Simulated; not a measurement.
# SnH₂ (triplet): wB97M-V, B2PLYP over vertical spin and charge gaps, def2-QZVPP

Aim: run SnH₂ (triplet) with these functionals over vertical spin and charge gaps, and hold them against the top wave-function level at the same points.

Method: def2-QZVPP, all electrons in the functionals, frozen cores in the correlation of double hybrids and RPA; program: unnamed code, Gaussian basis.

To be run: wB97M-V, B2PLYP, at charge 0, triplet; charge 0, singlet; charge 0, quintet; charge 1, doublet; charge 1, quartet.

10 further runs of the same task are left out: 10 set aside as unsound or not needed.

## (1) What is computed

The geometry is a PBE0/def2-TZVP stationary point (not a proven minimum). No spin-orbit coupling is included. Elements past krypton take def2 core potentials.

3 atoms, charge 0, spin multiplicity 3.

Atoms are counted from 1 here; the program's logs count them from 0.

Bond lengths: Sn1–H2 1.715 Å, Sn1–H3 1.715 Å. Angles: H2–Sn1–H3 119.7°.

Geometry (Å):

```xyz
3
charge 0, multiplicity 3
Sn    0.00000   -0.01439    0.00000
H     0.00000    0.84745   -1.48275
H     0.00000    0.84745    1.48275
```

No dispersion term is added; wB97M-V holds VV10 nonlocal correlation.

The geometry shown and the zero of energy belong to the point charge 0, triplet. The yardstick, RCCSD(T), and other wave-function levels (R restricted, U unrestricted, valence and pair active spaces) come from earlier runs.

## (2) wB97M-V, charge 0, triplet

Contents of in.yaml:

```yaml
crystal:
  periodic: [false, false, false]
  atoms:
    - {symbol: Sn, position_ang: [0.000000, -0.014391, 0.000000]}
    - {symbol: H, position_ang: [0.000000, 0.847453, -1.482753]}
    - {symbol: H, position_ang: [0.000000, 0.847453, 1.482753]}
basis:
  gaussian: {orbitals: "def2-QZVPP.json"}
magnetization: {spin_polarized: true, initial_magnetization: 2}
hamiltonian: {xc: {name: wB97M-V}}
output: {orbitals: {seedname: orbitals}}
```

Run with:

```
$ dft run in.yaml --threads 1 --pin off --events-out ev --progress --plain --max-ram 2393MiB
```

Output:

```text
Functional definition: wB97M-V
  name "wB97M-V"
  cite "Mardirossian & Head-Gordon, J. Chem. Phys. 144, 214110 (2016) doi:10.1063/1.4952647"
  cite "Becke, J. Chem. Phys. 107, 8554 (1997) doi:10.1063/1.475007"
  cite "Vydrov & Van Voorhis, J. Chem. Phys. 133, 244103 (2010) doi:10.1063/1.3521275"
  # Of w^i u^j: cxij and so on, Table III.
  parameter omega = 0.3/bohr
  parameter cx = 0.15
  parameter cx01 = 1.007
  parameter cx10 = 0.259
  parameter css00 = 0.443
  parameter css04 = -1.437
  parameter css10 = -4.535
  parameter css20 = -3.390
  parameter css43 = 4.278
  parameter cos00 = 1.000
  parameter cos10 = 1.358
  parameter cos20 = 2.924
  parameter cos21 = -8.812
  parameter cos60 = -1.390
  parameter cos61 = 9.142
  parameter b = 6.0
  parameter c = 0.01
  gx(w, u) = 1 - cx + cx01*u + cx10*w
  gss(w, u) = css00 + css04*u^4 + css10*w + css20*w^2 + css43*w^4*u^3
  gos(w, u) = cos00 + cos10*w + (cos20 + cos21*u)*w^2 + (cos60 + cos61*u)*w^6
  exchange = spin_sum(e_x_unif_sr(omega)*gx(b97_w, b97_u_x)) + cx*exact_x_sr(omega) + exact_x_lr(omega)
  correlation = spin_sum(e_c_pw_mod_same_spin*gss(b97_w, b97_u_same))
      + integral(e_c_pw_mod_opposite_spin*gos(b97_w_opposite, b97_u_opposite)) + vv10(b, c)
572 factors; their error is unknown
139 factors; integrals over basis functions are off by at most 1.4e-4 eV
mean field evaluation 1: about -5859.8219 eV, gradient 6.1e0 eV
mean field evaluation 2: about -5860.0585 eV, gradient 3.7e0 eV
mean field evaluation 4: about -5860.1146 eV, gradient 2.9e-1 eV
mean field evaluation 8: about -5860.1574 eV, gradient 1.0e-1 eV
mean field evaluation 16: about -5860.1575 eV, gradient 1.8e-5 eV
mean field -5860.15754422 eV, -215.3568175925 hartree, gradient 1.8e-5 eV, S^2 2.002325; 0 other end points of the search recorded, 0 dependent functions left out
reference -5860.15759222 eV, -215.3568193566 hartree; 13, 11 occupied and 129, 131 virtual orbitals, 572 factors
Total energy: -5860.15759222 eV, -215.3568193566 hartree
```

Wall time 18 s (1 thread of Arm Neoverse N1, shared host); peak memory 0.31 GiB.

From the report: ⟨S²⟩ of the determinant 2.002 (pure triplet: 2.00).

## (3) wB97M-V, charge 0, singlet

in.yaml, as its differences from that of step 2:

```diff
@@ -8,3 +8,3 @@
   gaussian: {orbitals: "def2-QZVPP.json"}
-magnetization: {spin_polarized: true, initial_magnetization: 2}
+magnetization: {spin_polarized: true, initial_magnetization: 0}
 hamiltonian: {xc: {name: wB97M-V}}
```

The command is unchanged.

Output:

```text
Functional definition: wB97M-V
  name "wB97M-V"
  cite "Mardirossian & Head-Gordon, J. Chem. Phys. 144, 214110 (2016) doi:10.1063/1.4952647"
  cite "Becke, J. Chem. Phys. 107, 8554 (1997) doi:10.1063/1.475007"
  cite "Vydrov & Van Voorhis, J. Chem. Phys. 133, 244103 (2010) doi:10.1063/1.3521275"
  # Of w^i u^j: cxij and so on, Table III.
  parameter omega = 0.3/bohr
  parameter cx = 0.15
  parameter cx01 = 1.007
  parameter cx10 = 0.259
  parameter css00 = 0.443
  parameter css04 = -1.437
  parameter css10 = -4.535
  parameter css20 = -3.390
  parameter css43 = 4.278
  parameter cos00 = 1.000
  parameter cos10 = 1.358
  parameter cos20 = 2.924
  parameter cos21 = -8.812
  parameter cos60 = -1.390
  parameter cos61 = 9.142
  parameter b = 6.0
  parameter c = 0.01
  gx(w, u) = 1 - cx + cx01*u + cx10*w
  gss(w, u) = css00 + css04*u^4 + css10*w + css20*w^2 + css43*w^4*u^3
  gos(w, u) = cos00 + cos10*w + (cos20 + cos21*u)*w^2 + (cos60 + cos61*u)*w^6
  exchange = spin_sum(e_x_unif_sr(omega)*gx(b97_w, b97_u_x)) + cx*exact_x_sr(omega) + exact_x_lr(omega)
  correlation = spin_sum(e_c_pw_mod_same_spin*gss(b97_w, b97_u_same))
      + integral(e_c_pw_mod_opposite_spin*gos(b97_w_opposite, b97_u_opposite)) + vv10(b, c)
572 factors; their error is unknown
139 factors; integrals over basis functions are off by at most 1.4e-4 eV
mean field evaluation 1: about -5860.6037 eV, gradient 6.5e0 eV
mean field evaluation 2: about -5860.8604 eV, gradient 2.3e0 eV
mean field evaluation 4: about -5860.8828 eV, gradient 1.7e-1 eV
mean field evaluation 8: about -5860.9240 eV, gradient 3.2e-2 eV
mean field evaluation 16: about -5860.9241 eV, gradient 9.0e-5 eV
mean field -5860.92406014 eV, -215.3849865332 hartree, gradient 2.1e-6 eV, S^2 0.000000; 1 other end points of the search recorded, 0 dependent functions left out
reference -5860.92410947 eV, -215.3849883461 hartree; 12, 12 occupied and 130, 130 virtual orbitals, 572 factors
Total energy: -5860.92410947 eV, -215.3849883461 hartree
```

Wall time 44 s (1 thread of Arm Neoverse N1, shared host); peak memory 0.38 GiB.

From the report: ⟨S²⟩ of the determinant 0.000 (pure singlet: 0.00).

From charge 0, triplet: -0.767 eV.

## (4) wB97M-V, charge 0, quintet

in.yaml, as its differences from that of step 3:

```diff
@@ -8,3 +8,3 @@
   gaussian: {orbitals: "def2-QZVPP.json"}
-magnetization: {spin_polarized: true, initial_magnetization: 0}
+magnetization: {spin_polarized: true, initial_magnetization: 4}
 hamiltonian: {xc: {name: wB97M-V}}
```

Same command.

Output:

```text
Functional definition: wB97M-V
  name "wB97M-V"
  cite "Mardirossian & Head-Gordon, J. Chem. Phys. 144, 214110 (2016) doi:10.1063/1.4952647"
  cite "Becke, J. Chem. Phys. 107, 8554 (1997) doi:10.1063/1.475007"
  cite "Vydrov & Van Voorhis, J. Chem. Phys. 133, 244103 (2010) doi:10.1063/1.3521275"
  # Of w^i u^j: cxij and so on, Table III.
  parameter omega = 0.3/bohr
  parameter cx = 0.15
  parameter cx01 = 1.007
  parameter cx10 = 0.259
  parameter css00 = 0.443
  parameter css04 = -1.437
  parameter css10 = -4.535
  parameter css20 = -3.390
  parameter css43 = 4.278
  parameter cos00 = 1.000
  parameter cos10 = 1.358
  parameter cos20 = 2.924
  parameter cos21 = -8.812
  parameter cos60 = -1.390
  parameter cos61 = 9.142
  parameter b = 6.0
  parameter c = 0.01
  gx(w, u) = 1 - cx + cx01*u + cx10*w
  gss(w, u) = css00 + css04*u^4 + css10*w + css20*w^2 + css43*w^4*u^3
  gos(w, u) = cos00 + cos10*w + (cos20 + cos21*u)*w^2 + (cos60 + cos61*u)*w^6
  exchange = spin_sum(e_x_unif_sr(omega)*gx(b97_w, b97_u_x)) + cx*exact_x_sr(omega) + exact_x_lr(omega)
  correlation = spin_sum(e_c_pw_mod_same_spin*gss(b97_w, b97_u_same))
      + integral(e_c_pw_mod_opposite_spin*gos(b97_w_opposite, b97_u_opposite)) + vv10(b, c)
572 factors; their error is unknown
139 factors; integrals over basis functions are off by at most 1.4e-4 eV
mean field evaluation 1: about -5853.0684 eV, gradient 6.3e0 eV
mean field evaluation 2: about -5853.3159 eV, gradient 4.3e0 eV
mean field evaluation 4: about -5853.3816 eV, gradient 2.4e-1 eV
mean field evaluation 8: about -5853.4243 eV, gradient 9.3e-2 eV
mean field evaluation 16: about -5853.4245 eV, gradient 7.3e-5 eV
mean field -5853.42450047 eV, -215.1093827985 hartree, gradient 4.0e-5 eV, S^2 6.003370; 1 other end points of the search recorded, 0 dependent functions left out
reference -5853.42454460 eV, -215.1093844203 hartree; 14, 10 occupied and 128, 132 virtual orbitals, 572 factors
Total energy: -5853.42454460 eV, -215.1093844203 hartree
```

Run time: 25 s. Hardware: 1 thread of Arm Neoverse N1, shared host; peak memory 0.31 GiB.

From the report: ⟨S²⟩ of the determinant 6.003 (pure quintet: 6.00).

From charge 0, triplet: +6.733 eV.

## (5) wB97M-V, charge 1, doublet

in.yaml, as its differences from that of step 4:

```diff
@@ -8,3 +8,4 @@
   gaussian: {orbitals: "def2-QZVPP.json"}
-magnetization: {spin_polarized: true, initial_magnetization: 4}
+total_charge: 1
+magnetization: {spin_polarized: true, initial_magnetization: 1}
 hamiltonian: {xc: {name: wB97M-V}}
```

Same command.

Output:

```text
Functional definition: wB97M-V
  name "wB97M-V"
  cite "Mardirossian & Head-Gordon, J. Chem. Phys. 144, 214110 (2016) doi:10.1063/1.4952647"
  cite "Becke, J. Chem. Phys. 107, 8554 (1997) doi:10.1063/1.475007"
  cite "Vydrov & Van Voorhis, J. Chem. Phys. 133, 244103 (2010) doi:10.1063/1.3521275"
  # Of w^i u^j: cxij and so on, Table III.
  parameter omega = 0.3/bohr
  parameter cx = 0.15
  parameter cx01 = 1.007
  parameter cx10 = 0.259
  parameter css00 = 0.443
  parameter css04 = -1.437
  parameter css10 = -4.535
  parameter css20 = -3.390
  parameter css43 = 4.278
  parameter cos00 = 1.000
  parameter cos10 = 1.358
  parameter cos20 = 2.924
  parameter cos21 = -8.812
  parameter cos60 = -1.390
  parameter cos61 = 9.142
  parameter b = 6.0
  parameter c = 0.01
  gx(w, u) = 1 - cx + cx01*u + cx10*w
  gss(w, u) = css00 + css04*u^4 + css10*w + css20*w^2 + css43*w^4*u^3
  gos(w, u) = cos00 + cos10*w + (cos20 + cos21*u)*w^2 + (cos60 + cos61*u)*w^6
  exchange = spin_sum(e_x_unif_sr(omega)*gx(b97_w, b97_u_x)) + cx*exact_x_sr(omega) + exact_x_lr(omega)
  correlation = spin_sum(e_c_pw_mod_same_spin*gss(b97_w, b97_u_same))
      + integral(e_c_pw_mod_opposite_spin*gos(b97_w_opposite, b97_u_opposite)) + vv10(b, c)
572 factors; their error is unknown
139 factors; integrals over basis functions are off by at most 1.4e-4 eV
mean field evaluation 1: about -5852.2421 eV, gradient 9.4e0 eV
mean field evaluation 2: about -5852.6593 eV, gradient 5.9e0 eV
mean field evaluation 4: about -5852.7536 eV, gradient 2.7e-1 eV
mean field evaluation 8: about -5852.7956 eV, gradient 2.0e-2 eV
mean field evaluation 16: about -5852.7956 eV, gradient 2.7e-5 eV
mean field -5852.79560258 eV, -215.0862712274 hartree, gradient 2.7e-5 eV, S^2 0.753826; 0 other end points of the search recorded, 0 dependent functions left out
reference -5852.79564611 eV, -215.0862728271 hartree; 12, 11 occupied and 130, 131 virtual orbitals, 572 factors
Total energy: -5852.79564611 eV, -215.0862728271 hartree
```

Run time: 17 s. Hardware: 1 thread of Arm Neoverse N1, shared host; peak memory 0.31 GiB.

From the report: ⟨S²⟩ of the determinant 0.754 (pure doublet: 0.75).

From charge 0, triplet: +7.362 eV.

## (6) wB97M-V, charge 1, quartet

in.yaml, as its differences from that of step 5:

```diff
@@ -9,3 +9,3 @@
 total_charge: 1
-magnetization: {spin_polarized: true, initial_magnetization: 1}
+magnetization: {spin_polarized: true, initial_magnetization: 3}
 hamiltonian: {xc: {name: wB97M-V}}
```

Launched as before.

Output:

```text
Functional definition: wB97M-V
  name "wB97M-V"
  cite "Mardirossian & Head-Gordon, J. Chem. Phys. 144, 214110 (2016) doi:10.1063/1.4952647"
  cite "Becke, J. Chem. Phys. 107, 8554 (1997) doi:10.1063/1.475007"
  cite "Vydrov & Van Voorhis, J. Chem. Phys. 133, 244103 (2010) doi:10.1063/1.3521275"
  # Of w^i u^j: cxij and so on, Table III.
  parameter omega = 0.3/bohr
  parameter cx = 0.15
  parameter cx01 = 1.007
  parameter cx10 = 0.259
  parameter css00 = 0.443
  parameter css04 = -1.437
  parameter css10 = -4.535
  parameter css20 = -3.390
  parameter css43 = 4.278
  parameter cos00 = 1.000
  parameter cos10 = 1.358
  parameter cos20 = 2.924
  parameter cos21 = -8.812
  parameter cos60 = -1.390
  parameter cos61 = 9.142
  parameter b = 6.0
  parameter c = 0.01
  gx(w, u) = 1 - cx + cx01*u + cx10*w
  gss(w, u) = css00 + css04*u^4 + css10*w + css20*w^2 + css43*w^4*u^3
  gos(w, u) = cos00 + cos10*w + (cos20 + cos21*u)*w^2 + (cos60 + cos61*u)*w^6
  exchange = spin_sum(e_x_unif_sr(omega)*gx(b97_w, b97_u_x)) + cx*exact_x_sr(omega) + exact_x_lr(omega)
  correlation = spin_sum(e_c_pw_mod_same_spin*gss(b97_w, b97_u_same))
      + integral(e_c_pw_mod_opposite_spin*gos(b97_w_opposite, b97_u_opposite)) + vv10(b, c)
572 factors; their error is unknown
139 factors; integrals over basis functions are off by at most 1.4e-4 eV
mean field evaluation 1: about -5848.1989 eV, gradient 6.2e0 eV
mean field evaluation 2: about -5848.4372 eV, gradient 3.8e0 eV
mean field evaluation 4: about -5848.4845 eV, gradient 2.3e-1 eV
mean field evaluation 8: about -5848.5264 eV, gradient 8.1e-2 eV
mean field evaluation 16: about -5848.5264 eV, gradient 8.1e-5 eV
mean field -5848.52643235 eV, -214.9293821153 hartree, gradient 8.1e-5 eV, S^2 3.761962; 0 other end points of the search recorded, 0 dependent functions left out
reference -5848.52647697 eV, -214.9293837549 hartree; 13, 10 occupied and 129, 132 virtual orbitals, 572 factors
Total energy: -5848.52647697 eV, -214.9293837549 hartree
```

Wall time 17 s (1 thread of Arm Neoverse N1, shared host); peak memory 0.31 GiB.

From the report: ⟨S²⟩ of the determinant 3.762 (pure quartet: 3.75).

From charge 0, triplet: +11.631 eV.

[end of part 1 of 2]
